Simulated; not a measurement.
## CdPbS2 under changes of volume

One of the cells (23.851 Å³/atom); the others are scaled copies at fixed shape and fractional positions:

```xyz
4
Lattice="2.0393 1.1774 6.6226 -2.0393 1.1774 6.6226 0.0000 -2.3548 6.6226" Properties=species:S:1:pos:R:3 pbc="T T T"
Pb    0.0000    0.0000    9.9339
Cd    0.0000    0.0000    0.0000
S     0.0000    0.0000    5.1402
S     0.0000    0.0000   14.7275
```

The cell comes from a database or a generator and needn't be the stable form of this composition.

| Property | Result |
| --- | --- |
| Program | unnamed code |
| Functional | PBEsol |
| Potentials or basis | built-in PAW |
| Cutoff | 420 eV (not typed: the program's choice for these potentials) |
| k mesh | 8 × 8 × 8 |
| Occupations | fermi-dirac, width 0.05 eV |
| Spin | no spin polarisation |

| volume (Å³/atom) | energy over the lowest point (meV/atom) | pressure (GPa) | gap on the mesh (eV) | largest force (eV/Å) |
| --- | --- | --- | --- | --- |
| 22.420 | 0.00 | 0.3 | 0.77 | 0.055 |
| 22.897 | 1.19 | -1.1 | 0.81 | 0.050 |
| 23.374 | 6.50 | -2.4 | 0.84 | 0.044 |
| 23.851 | 15.45 | -3.6 | 0.88 | 0.038 |
| 24.329 | 27.65 | -4.6 | 0.90 | 0.031 |
| 24.806 | 42.73 | -5.5 | 0.93 | 0.024 |
| 25.283 | ? | ? | ? | ? |

**Question.** What does the run at 25.283 Å³/atom give?

**Answer.** Energy over the lowest point 60.35 meV/atom; pressure -6.3 GPa; gap on the mesh 0.95 eV; largest force 0.017 eV/Å.

Worked out: A Birch-Murnaghan fit of order 3 (a polynomial in V^(-2/3)) to the other rows has its minimum at 22.53 Å³/atom with B0 = V·E''(V) = 71 GPa and B' = 4.6 at fixed shape and positions, which overstates the stiffness. It gives 60.35 meV/atom at 25.283 Å³/atom, against the run's 60.35, and -dE/dV = -6.3 GPa, against -6.3. A parabola through the other rows of the gap, of slope 1.13 eV per unit of ln V there, extrapolates to 0.95 eV, against the run's 0.95.

Energies are extrapolated to zero smearing.

Caveats: spin-orbit coupling is left out, which as a rule narrows the gap of such compounds by several tenths of an eV; the PAW data sets come from PBE, with cores solved anew for the run's functional, which leaves a small shift of forces and pressure.

A mesh can miss the band edges.

Time and hardware: 7 timed runs behind this (PBEsol single point; inputs of 4 atoms) took 7.1 to 9.7 s of wall time each (median 8.1 s), on one thread of Intel Xeon at 2.3 GHz. Launch command: `dft run input.yaml --threads 1 --pin off --max-ram 3584MiB --backend cpu --events-out ev --progress --plain --runs-dir out`. The hosts were shared, and the program was a development build.
